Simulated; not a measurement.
# CaIr2: one candidate of a structure search, part 4 of 4

The task: take a trial cell of CaIr2 to zero force and stress.

DFT PBE, scalar-relativistic, plane waves, PAW. Earlier steps stand in the parts before.

**6. Final relaxation**

The end of the coarse run is made exact in the group found at a tolerance of 0.06 Å and reduced to its primitive cell.

File input.yaml:

```yaml
crystal:
  lattice:
    - [2.5077074276, -1.4367620154, 0.0]
    - [2.5077074276, 1.4367620154, 0.0]
    - [-0.0992804246, 0.0, 7.1295481559]
  atoms:
    - { symbol: Ca, position: [0.0, 0.0, 0.0] }
    - { symbol: Ir, position: [0.3305527213, 0.3305527213, 0.3480148769] }
    - { symbol: Ir, position: [0.6694472787, 0.6694472787, 0.6519851231] }
basis:
  ecutwfc: 420
kpoints:
  mp_grid: { grid: [18, 18, 8] }
hamiltonian:
  xc: pbe
scf:
  occupations: { method: gaussian, width: 0.1 }
output:
  forces: true
  stress: true
  eigenvalues: true
  write_density: true
  write_potential: true
  elf: true
  volumetric_format: npy
relax:
  adjacent_minimum: "off"
  f_tol: 0.01
  max_steps: 80
  cell: { stress_tol: 0.05 }
```

On the command line:

```
$ dft run input.yaml --threads 1 --pin off --max-ram 2560MiB --backend cpu --events-out ev --progress --plain --runs-dir out
```

The program printed:

```text
Warning: RAYON_NUM_THREADS=1 ignored (pool sized by the plan → 1); use --threads N
Engine: dft, aarch64-unknown-linux-gnu
Pseudopotentials: kind: paw
Pseudopotential: Ca, paw, valence charge 10, recommended cutoff 420 eV (normal), Ca.paw
Pseudopotential: Ir, paw, valence charge 17, recommended cutoff 420 eV (normal), Ir.paw
Functional definition: PBE
  parameter kappa = 0.804
  parameter beta = 0.06672455060314922
  exchange = pbe_x(kappa = kappa, mu = beta*pi^2/3)
  correlation = pbe_c(beta = beta)
Crystal: 3 atoms, lattice volume = 51.375 Å³
Basis set: ecut = 420 eV, 1003 PW (Γ), exchange–correlation on 40×40×96 points (8 copies of the dense FFT grid, shifted against one another)
Bands: 27, of which v1, the nominal top of the filled ones, is band 22 counted from 1 (21 counted from 0)
Symmetry: 4 space group operations
Space group: C2/m (ITA 12), of the structure as read, at distance tolerance 3.7e-5 Å
k-points: 695 of 2592
Non-local potential: Ca, projectors of the file, l = 0: 3, l = 1: 2, l = 2: 2
Non-local potential: Ir, projectors of the file, l = 0: 3, l = 1: 2, l = 2: 2, l = 3: 1
PAW form: soft (Blöchl's): semilocal exchange-correlation on the pseudo side does not see the compensation charge
PAW one-centre angular grid: Ca, 110 points (default); XC on 64 Gauss nodes
PAW one-centre angular grid: Ir, 590 points (default); XC on 64 Gauss nodes
Initial density: superposition of atomic densities (neutral atoms: chi_scale 0, normalization atom), corrected by the library's trained network
Initial wavefunctions: pseudopotential atomic-orbital guess
Functional: x = pbe(κ = 0.804, μ = 0.2195149727645171), c = pbe(β = 0.06672455060314922)
SCF iter   1: F=—  HF=-25686.404900 eV  |F-HF|=—  |Δ(HF+E_count)|=         —  Δρ=8.94e-3  dr2=3.85e-2  ethr=1.77e-3  ⟨swp⟩=6.7  Hψ=85176  notcnv=0
preconditioner: auto → Kerker (q_TF=auto, 2.659 Å⁻¹)  [metal: Δε(μ)=0.003 eV  Ē_g=9.399 eV  σ=0.100 eV  W_gap=0.02  n_scr=14 (ndim 8)  ℏωp=26.4 eV  f_vac=0.000  D(μ)=2.47/eV (n_scr^D=24)]
SCF iter   2: F=—  HF=-25686.404555 eV  |F-HF|=—  |Δ(HF+E_count)|=   3.46e-4  Δρ=5.04e-3  dr2=7.37e-3  ethr=8.74e-5  ⟨swp⟩=1.0  Hψ=24325  notcnv=0
SCF iter   3: F=—  HF=-25686.404433 eV  |F-HF|=—  |Δ(HF+E_count)|=   1.21e-4  Δρ=1.30e-3  dr2=2.16e-3  ethr=1.68e-5  ⟨swp⟩=2.0  Hψ=25256  notcnv=0
SCF iter   4: F=—  HF=-25686.404335 eV  |F-HF|=—  |Δ(HF+E_count)|=   9.79e-5  Δρ=4.45e-4  dr2=3.89e-4  ethr=4.91e-6  ⟨swp⟩=1.2  Hψ=18455  notcnv=0
SCF iter   5: F=—  HF=-25686.404317 eV  |F-HF|=—  |Δ(HF+E_count)|=   1.82e-5  Δρ=9.38e-5  dr2=1.75e-5  ethr=8.85e-7  ⟨swp⟩=1.4  Hψ=18619  notcnv=0
SCF iter   6: F=—  HF=-25686.404304 eV  |F-HF|=—  |Δ(HF+E_count)|=   1.29e-5  Δρ=2.13e-5  dr2=1.17e-6  ethr=3.98e-8  ⟨swp⟩=1.2  Hψ=18546  notcnv=0
SCF iter   7: F=—  HF=-25686.404304 eV  |F-HF|=—  |Δ(HF+E_count)|=   4.60e-8  Δρ=7.08e-6  dr2=1.22e-7  ethr=2.67e-9  ⟨swp⟩=1.1  Hψ=18415  notcnv=0
SCF iter   8: F=-25686.404304 eV  HF=-25686.404304 eV  |F-HF|=6.80e-9  |Δ(HF+E_count)|=   7.02e-9  Δρ=1.73e-6  dr2=7.61e-9  ethr=2.27e-10  ⟨swp⟩=8.9  Hψ=104699  notcnv=0
SCF 1 converged in 8 iterations: F = -25686.404304 eV  dr2 = 7.61e-9
relax step   1: F+E_penalty+E_count = -25686.40430426 eV  Δ(F+E_penalty+E_count) = +0.000e0 eV  max|allowed force component| = 2.761e-2 eV/Å  Δτ_max = 0.0000 Å  P = +0.017 GPa  Ω = 51.375 Å³  (8 SCF iters, dr2 threshold 1.00e-7 eV, accepted)
Crystal: 3 atoms, lattice volume = 51.328 Å³
Initial density: handed on by an earlier stage of this run
Initial wavefunctions: those handed on with the density
iter 1 solved again at ethr=1.20e-6 eV; its pass at ethr=3.10e-3 eV (dr2=5.29e-4 eV) is discarded
SCF iter   1: F=—  HF=-25686.404702 eV  |F-HF|=—  |Δ(HF+E_count)|=         —  Δρ=8.84e-4  dr2=4.83e-4  ethr=1.20e-6  ⟨swp⟩=2.0  Hψ=89933  notcnv=0
preconditioner: auto → Kerker (q_TF=auto, 2.659 Å⁻¹)  [metal: Δε(μ)=0.002 eV  Ē_g=9.390 eV  σ=0.100 eV  W_gap=0.01  n_scr=14 (ndim 8)  ℏωp=26.4 eV  f_vac=0.000  D(μ)=2.32/eV (n_scr^D=24)]
SCF iter   2: F=—  HF=-25686.404664 eV  |F-HF|=—  |Δ(HF+E_count)|=   3.73e-5  Δρ=4.94e-4  dr2=1.51e-4  ethr=1.10e-6  ⟨swp⟩=1.0  Hψ=18765  notcnv=0
SCF iter   3: F=—  HF=-25686.404645 eV  |F-HF|=—  |Δ(HF+E_count)|=   1.97e-5  Δρ=8.14e-5  dr2=6.70e-6  ethr=3.44e-7  ⟨swp⟩=1.0  Hψ=18765  notcnv=0
SCF iter   4: F=—  HF=-25686.404635 eV  |F-HF|=—  |Δ(HF+E_count)|=   9.80e-6  Δρ=3.21e-5  dr2=4.70e-7  ethr=1.52e-8  ⟨swp⟩=1.1  Hψ=18818  notcnv=0
iter 5 did not close the SCF: its close was put off for the readings that it lacked (scf_convergence_deferred on its scf_iter line)
SCF iter   5: F=-25686.404635 eV  HF=-25686.404635 eV  |F-HF|=9.80e-9  |Δ(HF+E_count)|=   5.62e-8  Δρ=9.33e-6  dr2=2.81e-8  ethr=1.07e-9  ⟨swp⟩=2.0  Hψ=28363  notcnv=0
SCF iter   6: F=-25686.404635 eV  HF=-25686.404635 eV  |F-HF|=6.51e-10  |Δ(HF+E_count)|=   2.44e-9  Δρ=2.45e-6  dr2=2.36e-9  ethr=6.39e-11  ⟨swp⟩=4.5  Hψ=100844  notcnv=0
SCF 2 converged in 6 iterations: F = -25686.404635 eV  dr2 = 2.36e-9
relax step   2: F+E_penalty+E_count = -25686.40463494 eV  Δ(F+E_penalty+E_count) = -3.307e-4 eV  max|allowed force component| = 2.115e-2 eV/Å  Δτ_max = 0.0071 Å  P = +0.020 GPa  Ω = 51.328 Å³  energy of the carried Pulay correction = +1.266e-5 eV  (6 SCF iters, dr2 threshold 1.36e-7 eV, accepted)
Crystal: 3 atoms, lattice volume = 51.352 Å³
iter 1 solved again at ethr=3.19e-7 eV; its pass at ethr=3.10e-3 eV (dr2=1.40e-4 eV) is discarded
SCF iter   1: F=—  HF=-25686.404820 eV  |F-HF|=—  |Δ(HF+E_count)|=         —  Δρ=3.87e-4  dr2=1.13e-4  ethr=3.19e-7  ⟨swp⟩=2.2  Hψ=89130  notcnv=0
preconditioner: auto → Kerker (q_TF=auto, 2.659 Å⁻¹)  [metal: Δε(μ)=0.004 eV  Ē_g=9.391 eV  σ=0.100 eV  W_gap=0.02  n_scr=14 (ndim 8)  ℏωp=26.4 eV  f_vac=0.000  D(μ)=2.35/eV (n_scr^D=24)]
SCF iter   2: F=—  HF=-25686.404813 eV  |F-HF|=—  |Δ(HF+E_count)|=   7.60e-6  Δρ=2.16e-4  dr2=3.41e-5  ethr=2.57e-7  ⟨swp⟩=1.0  Hψ=18765  notcnv=0
SCF iter   3: F=—  HF=-25686.404799 eV  |F-HF|=—  |Δ(HF+E_count)|=   1.37e-5  Δρ=4.00e-5  dr2=1.81e-6  ethr=7.74e-8  ⟨swp⟩=1.0  Hψ=18765  notcnv=0
SCF iter   4: F=—  HF=-25686.404799 eV  |F-HF|=—  |Δ(HF+E_count)|=   2.65e-7  Δρ=1.49e-5  dr2=1.18e-7  ethr=4.12e-9  ⟨swp⟩=1.1  Hψ=18860  notcnv=0
iter 5 did not close the SCF: its close was put off for the readings that it lacked (scf_convergence_deferred on its scf_iter line)
SCF iter   5: F=-25686.404799 eV  HF=-25686.404799 eV  |F-HF|=1.84e-9  |Δ(HF+E_count)|=   2.12e-8  Δρ=4.17e-6  dr2=5.56e-9  ethr=2.67e-10  ⟨swp⟩=2.0  Hψ=28232  notcnv=0
SCF iter   6: F=-25686.404799 eV  HF=-25686.404799 eV  |F-HF|=1.06e-10  |Δ(HF+E_count)|=  5.68e-10  Δρ=9.29e-7  dr2=3.76e-10  ethr=1.26e-11  ⟨swp⟩=4.4  Hψ=98082  notcnv=0
SCF 3 converged in 6 iterations: F = -25686.404799 eV  dr2 = 3.76e-10
relax step   3: F+E_penalty+E_count = -25686.40479888 eV  Δ(F+E_penalty+E_count) = -1.639e-4 eV  max|allowed force component| = 1.205e-2 eV/Å  Δτ_max = 0.0024 Å  P = -0.069 GPa  Ω = 51.352 Å³  energy of the carried Pulay correction = +6.200e-6 eV  (6 SCF iters, dr2 threshold 1.04e-7 eV, accepted)
Crystal: 3 atoms, lattice volume = 51.296 Å³
iter 1 solved again at ethr=1.24e-6 eV; its pass at ethr=3.10e-3 eV (dr2=5.47e-4 eV) is discarded
SCF iter   1: F=—  HF=-25686.404946 eV  |F-HF|=—  |Δ(HF+E_count)|=         —  Δρ=6.18e-4  dr2=4.83e-4  ethr=1.24e-6  ⟨swp⟩=2.0  Hψ=89856  notcnv=0
preconditioner: auto → Kerker (q_TF=auto, 2.659 Å⁻¹)  [metal: Δε(μ)=0.002 eV  Ē_g=9.395 eV  σ=0.100 eV  W_gap=0.01  n_scr=12 (ndim 8)  ℏωp=26.4 eV  f_vac=0.000  D(μ)=2.34/eV (n_scr^D=24)]
SCF iter   2: F=—  HF=-25686.404915 eV  |F-HF|=—  |Δ(HF+E_count)|=   3.10e-5  Δρ=3.17e-4  dr2=1.11e-4  ethr=1.10e-6  ⟨swp⟩=1.0  Hψ=18765  notcnv=0
SCF iter   3: F=—  HF=-25686.404904 eV  |F-HF|=—  |Δ(HF+E_count)|=   1.10e-5  Δρ=7.45e-5  dr2=7.95e-6  ethr=2.52e-7  ⟨swp⟩=1.0  Hψ=18765  notcnv=0
SCF iter   4: F=—  HF=-25686.404894 eV  |F-HF|=—  |Δ(HF+E_count)|=   1.06e-5  Δρ=2.41e-5  dr2=2.95e-7  ethr=1.81e-8  ⟨swp⟩=1.0  Hψ=18776  notcnv=0
iter 5 did not close the SCF: its close was put off for the readings that it lacked (scf_convergence_deferred on its scf_iter line)
SCF iter   5: F=-25686.404894 eV  HF=-25686.404894 eV  |F-HF|=8.39e-9  |Δ(HF+E_count)|=   6.44e-8  Δρ=6.48e-6  dr2=1.66e-8  ethr=6.69e-10  ⟨swp⟩=2.0  Hψ=28226  notcnv=0
SCF iter   6: F=-25686.404894 eV  HF=-25686.404894 eV  |F-HF|=1.03e-9  |Δ(HF+E_count)|=   1.78e-9  Δρ=1.90e-6  dr2=1.77e-9  ethr=3.78e-11  ⟨swp⟩=4.9  Hψ=95864  notcnv=0
SCF 4 converged in 6 iterations: F = -25686.404894 eV  dr2 = 1.77e-9
relax step   4: F+E_penalty+E_count = -25686.40489376 eV  Δ(F+E_penalty+E_count) = -9.488e-5 eV  max|allowed force component| = 9.949e-3 eV/Å  Δτ_max = 0.0037 Å  P = +0.181 GPa  Ω = 51.296 Å³  energy of the carried Pulay correction = +2.152e-5 eV  (6 SCF iters, dr2 threshold 9.99e-8 eV, accepted)
Crystal: 3 atoms, lattice volume = 51.358 Å³
Basis set: ecut = 420 eV, 1011 PW (Γ), exchange–correlation on 40×40×96 points (8 copies of the dense FFT grid, shifted against one another)
iter 1 solved again at ethr=1.32e-6 eV; its pass at ethr=3.10e-3 eV (dr2=5.80e-4 eV) is discarded
SCF iter   1: F=—  HF=-25686.404982 eV  |F-HF|=—  |Δ(HF+E_count)|=         —  Δρ=4.74e-4  dr2=5.83e-4  ethr=1.32e-6  ⟨swp⟩=2.1  Hψ=83324  notcnv=0
preconditioner: auto → Kerker (q_TF=auto, 2.659 Å⁻¹)  [metal: Δε(μ)=0.001 eV  Ē_g=9.393 eV  σ=0.100 eV  W_gap=0.00  n_scr=12 (ndim 8)  ℏωp=26.4 eV  f_vac=0.000  D(μ)=2.36/eV (n_scr^D=24)]
SCF iter   2: F=—  HF=-25686.404945 eV  |F-HF|=—  |Δ(HF+E_count)|=   3.74e-5  Δρ=2.09e-4  dr2=1.31e-4  ethr=1.32e-6  ⟨swp⟩=1.0  Hψ=18765  notcnv=0
SCF iter   3: F=—  HF=-25686.404930 eV  |F-HF|=—  |Δ(HF+E_count)|=   1.47e-5  Δρ=5.39e-5  dr2=9.15e-6  ethr=2.99e-7  ⟨swp⟩=1.0  Hψ=18765  notcnv=0
SCF iter   4: F=—  HF=-25686.404917 eV  |F-HF|=—  |Δ(HF+E_count)|=   1.30e-5  Δρ=2.06e-5  dr2=2.16e-7  ethr=2.08e-8  ⟨swp⟩=1.0  Hψ=18766  notcnv=0
iter 5 did not close the SCF: its close was put off for the readings that it lacked (scf_convergence_deferred on its scf_iter line)
SCF iter   5: F=-25686.404917 eV  HF=-25686.404917 eV  |F-HF|=4.78e-9  |Δ(HF+E_count)|=   7.12e-8  Δρ=4.93e-6  dr2=1.00e-8  ethr=4.92e-10  ⟨swp⟩=2.0  Hψ=28535  notcnv=0
SCF iter   6: F=-25686.404917 eV  HF=-25686.404917 eV  |F-HF|=1.70e-9  |Δ(HF+E_count)|=  7.79e-10  Δρ=2.03e-6  dr2=2.24e-9  ethr=2.27e-11  ⟨swp⟩=4.5  Hψ=96252  notcnv=0
SCF 5 converged in 6 iterations: F = -25686.404917 eV  dr2 = 2.24e-9
relax step   5: F+E_penalty+E_count = -25686.40491739 eV  Δ(F+E_penalty+E_count) = -2.363e-5 eV  max|allowed force component| = 8.280e-5 eV/Å  Δτ_max = 0.0017 Å  P = -0.021 GPa  Ω = 51.358 Å³  energy of the carried Pulay correction = +4.575e-6 eV  (6 SCF iters, dr2 threshold 1.27e-7 eV, accepted)
Initial wavefunctions: pseudopotential atomic-orbital guess (no wavefunctions were taken with the density)
iter 1 solved again at ethr=1.51e-5 eV; its pass at ethr=3.10e-3 eV (dr2=6.64e-3 eV) is discarded
SCF iter   1: F=—  HF=-25686.404889 eV  |F-HF|=—  |Δ(HF+E_count)|=         —  Δρ=6.76e-5  dr2=1.99e-7  ethr=1.51e-5  ⟨swp⟩=1.9  Hψ=111420  notcnv=0
eigensolver tolerance schedule: the retry pair's looser diagonalisation over-reported the residual by 33360.03 of it (diagonalisation noise at an unbounded share of the residual, at the tolerance the schedule requests for it); recorded, not acted on — ethr = c·dr2/N_el stays at c = 1.0e-1
preconditioner: auto → Kerker (q_TF=auto, 2.659 Å⁻¹)  [metal: Δε(μ)=0.000 eV  Ē_g=9.391 eV  σ=0.100 eV  W_gap=0.00  n_scr=12 (ndim 8)  ℏωp=26.4 eV  f_vac=0.000  D(μ)=2.35/eV (n_scr^D=24)]
SCF iter   2: F=—  HF=-25686.404903 eV  |F-HF|=—  |Δ(HF+E_count)|=   1.45e-5  Δρ=3.38e-5  dr2=4.05e-8  ethr=4.52e-10  ⟨swp⟩=3.0  Hψ=42727  notcnv=0
SCF iter   3: F=—  HF=-25686.404905 eV  |F-HF|=—  |Δ(HF+E_count)|=   1.24e-6  Δρ=1.86e-5  dr2=1.34e-8  ethr=9.20e-11  ⟨swp⟩=1.0  Hψ=18765  notcnv=0
SCF iter   4: F=—  HF=-25686.404905 eV  |F-HF|=—  |Δ(HF+E_count)|=   5.31e-7  Δρ=1.03e-6  dr2=2.74e-10  ethr=3.05e-11  ⟨swp⟩=2.1  Hψ=22281  notcnv=0
SCF iter   5: F=—  HF=-25686.404905 eV  |F-HF|=—  |Δ(HF+E_count)|=  1.64e-10  Δρ=3.72e-7  dr2=5.03e-11  ethr=1.00e-12  ⟨swp⟩=1.2  Hψ=18902  notcnv=0
SCF iter   6: F=-25686.404905 eV  HF=-25686.404905 eV  |F-HF|=1.46e-11  |Δ(HF+E_count)|=  1.09e-11  Δρ=1.42e-7  dr2=6.37e-12  ethr=1.00e-12  ⟨swp⟩=5.0  Hψ=69637  notcnv=0
SCF 6 converged in 6 iterations: F = -25686.404905 eV  dr2 = 6.37e-12
relax step   6: F+E_penalty+E_count = -25686.40490510 eV  Δ(F+E_penalty+E_count) = +1.229e-5 eV  max|allowed force component| = 9.363e-5 eV/Å  Δτ_max = 0.0000 Å  P = -0.021 GPa  Ω = 51.358 Å³  stress off target by 4.15e-2 GPa  SCF on the basis re-selected at this cell (its energy is not comparable with the rows above)  (6 SCF iters)
basis re-selected at this cell: Δ(F+E_penalty+E_count) = +1.229e-5 eV, ΔP = +0.000 GPa vs the last step (what re-selecting the basis moved, of the pressure what is left beyond the Pulay correction that the steps carried, after the strain that the cell walked since its last selection, with what the two solves' SCF thresholds leave and, on support functions, any second-order correction that the steps lacked; it is no measure of the basis error at this ecutwfc). This SCF's stress stands 4.15e-2 GPa from its target on what of the cell is left free (relax.cell.stress_tol is 5.00e-2 GPa) and its largest allowed force component is 9.36e-5 eV/Å (relax.f_tol is 1.00e-2 eV/Å): within both
SCF converged after 6 iterations
Free energy (F): -25686.404905 eV
Harris-Foulkes:  -25686.404905 eV  (|F-HF|=1.46e-11)
Internal energy: -25686.393139 eV  (E = F + TS)
E sigma→0 (E₀):  -25686.399022 eV
Entropy (-TS):   -0.011766 eV (-3.922 meV/atom)
Fermi energy:    18.060786 eV
--- Per-component energies (eV) ---
  E_band       = -425.143885
  E_kinetic    = 1525.103889
  E_local      = -3828.839517  (includes V_loc(G=0)·N_el)
  E_nonlocal   = 210.791726
  E_hartree    = 1483.690935
  E_xc         = -672.902746
  E_vxc        = -770.989002  (∫ρ·V_xc dr)
  E_paw        = -19305.353110  (= ΣΔE_a)
  E_vpaw       = -528.593034  (= ΣTr[D̂ρ^β])
  E_aug_tail   = 0.000122  (compensation charges beyond the density's cutoff)
  E_ewald      = -5098.884439
  E_smearing   = -0.011766  (= −TS)
  E_closure    = 0.000000  (closes the sum)
  Σ components = -25686.404905   (vs F -25686.404905, Δ=0.00e0)
--- Forces (eV/Å), atoms counted from 1 ---
  atom   1  Ca     0.00000000     0.00000000     0.00000000
  atom   2  Ir     0.00009363     0.00000000    -0.00007765
  atom   3  Ir    -0.00009363     0.00000000     0.00007765
  max |Σ_I F_I| component: 1.36e-20 eV/Å
--- Stress (GPa, compression-positive) ---
       -0.015912       0.000000       0.009077
        0.000000      -0.041460       0.000000
        0.009077       0.000000      -0.006547
  P = ⅓ Tr σ = -0.0213 GPa (-0.213 kbar)
--- Band table (eV; the first three rows and the last of 695) ---
  k-point 0: bands = ["-73.9063", "-73.8770", "-30.8156", "-30.6750", "-30.6749", "-30.6133", "-30.6132", "-30.4745", "-22.4890", "-3.3605", "-2.7772", "-2.7770", "9.5377", "11.7272", "14.6660", "15.3586", "15.3597", "15.4583", "15.4591", "16.3234", "16.5900", "17.2582", "17.2584", "18.5009", "18.5012", "19.7083", "21.9250"]
  k-point 1: bands = ["-73.9063", "-73.8770", "-30.8155", "-30.6750", "-30.6749", "-30.6133", "-30.6133", "-30.4746", "-22.4890", "-3.3611", "-2.7772", "-2.7770", "9.5743", "11.6989", "14.5989", "15.3562", "15.3572", "15.4631", "15.4639", "15.9181", "17.1418", "17.2656", "17.2658", "18.4821", "18.4824", "19.6699", "21.9296"]
  k-point 2: bands = ["-73.9063", "-73.8770", "-30.8153", "-30.6749", "-30.6749", "-30.6133", "-30.6133", "-30.4748", "-22.4889", "-3.3625", "-2.7773", "-2.7770", "9.6692", "11.6221", "14.4191", "15.3507", "15.3517", "15.4743", "15.4751", "15.6245", "17.2841", "17.2843", "17.8406", "18.4361", "18.4364", "19.5513", "21.9399"]
  k-point 694: bands = ["-73.8780", "-73.8684", "-31.0075", "-30.9615", "-30.7694", "-30.6746", "-30.6263", "-30.5263", "-22.1378", "-4.4730", "-3.1472", "-3.0098", "12.3258", "12.4841", "13.2082", "14.6569", "15.6401", "15.7205", "17.1254", "18.0666", "18.2387", "18.9362", "18.9427", "19.2093", "19.9240", "21.0432", "22.4567"]
--- Relaxed structure (5 steps of the walk, 5 accepted, 1 SCFs on fresh bases) ---
  F+E_penalty+E_count = -25686.40490510 eV   max|allowed force component| = 9.363e-5 eV/Å   (the final SCF, on the basis selected at the relaxed cell)
  cell:  # Å, volume = 51.3583 Å³
    - [2.49722853120687, -1.4419006543716606, 0.017102749656050777]
    - [2.49722853120687, 1.4419006543716606, 0.017102749656050777]
    - [-0.050241519502502656, 3.7842407873466965e-19, 7.131252426439978]
  atoms:
    - { symbol: Ca, position: [5.76463937035451e-20, 5.76463937035451e-20, -4.725487290305596e-35] }
    - { symbol: Ir, position: [0.3332953660240305, 0.3332953660240305, 0.34773470271764106] }
    - { symbol: Ir, position: [0.6667046339759694, 0.6667046339759694, 0.6522652972823588] }
```

It took 4 min on 1 thread of Arm Neoverse V2, shared host; peak memory 0.92 GiB.

Relaxation path:

```csv
step,energy from step 1 (eV/cell),largest force component (eV/Å),pressure (GPa),volume (Å³)
1,0.0000,0.0276,0.02,51.38
2,-0.0003,0.0212,0.02,51.33
3,-0.0005,0.0120,-0.07,51.35
4,-0.0006,0.0099,0.18,51.30
5,-0.0006,0.0001,-0.02,51.36
6,-0.0006,0.0001,-0.02,51.36
```

Step 1 is the start. Step 6 repeats the geometry before it on a plane-wave basis chosen anew for that cell, so its energy need not be comparable with the rows above.

Lengths and angles in the start's conventional setting:

|  | before | after | change |
| --- | --- | --- | --- |
| a (Å) | 5.015 | 4.995 | -0.4 % |
| b (Å) | 2.874 | 2.884 | +0.4 % |
| c (Å) | 7.130 | 7.131 | 0.0 % |
| β (°) | 90.80 | 90.01 | -0.9 % |
| volume (Å³/atom) | 17.13 | 17.12 | 0.0 % |
| shortest distance (Å) | 2.732 | 2.736 | +0.2 % |
| space group (0.01 Å) | C2/m | P-3m1 | changed |

The run keeps the 4 symmetry operations of the start, so it could not have lowered the symmetry.

Density in a lattice plane of the grid's cell (edges 2.88 and 7.13 Å, at 0.000 of the third edge), which holds Ca.

Ten even steps from '0' (0.11 e/Å³) to '9' (6.97 e/Å³):
```
7520000025
2100000001
0000000000
0000000000
0000000000
0000111000
0000121000
0000111000
0000000000
0000000000
0000000000
0000111000
0000121000
0000111000
0000000000
0000000000
0000000000
2100000001
7520000025
9841000148
```
Columns run along the first of these edges and rows up along the second, over one cell in 10 and 20 even steps from the bottom left corner. Atoms in the plane (fractional): Ca at (0.00, 1.00).

ELF in the same plane.

Ten even steps from '0' (0.04) to '9' (0.85):
```
9995000599
8751121157
1101343101
1123444321
3333333333
3333343333
3323444323
2222333222
1122333221
1122333221
1122333221
2222333222
3323444323
3333343333
3333333333
1123444321
1101343101
8751121157
9995000599
8996000699
```
Columns run along the first of these edges and rows up along the second, over one cell in 10 and 20 even steps from the bottom left corner. Atoms in the plane (fractional): Ca at (0.00, 1.00).

Both are smooth fields of the valence electrons: close to the nuclei they are not physical.

Maxima of ELF outside the ion cores: 0.69 between the atoms, 1.7 Å from Ir.

**7. Results**

This closing draws on all 4 parts. Changes of volume or cell count from the first structure of part 1.

| quantity | value |
| --- | --- |
| symmetry at the end (tolerance 0.05 Å) | space group P-3m1 (No. 164) |
| conventional cell | a = 2.884 Å, b = 2.884 Å, c = 7.131 Å, α = 90.00°, β = 90.00°, γ = 120.00° |
| volume | 17.12 Å³/atom |
| energy over the elements | +0.36 eV/atom |
| gap on the mesh | none (metal) |

**Reading.** The symmetry goes from space group C2/m (No. 12) to space group P-3m1 (No. 164) (read at 0.05 Å; 0.001 Å gives C2/m (No. 12)), and the volume per atom shrinks by 26.7 % from the first guess. With a positive formation energy it can't be a ground state. No finished test with a distortion of lower symmetry is shown, so the end may be a saddle point. Spin-orbit coupling is left out for Ir. Other magnetic orders were not searched.
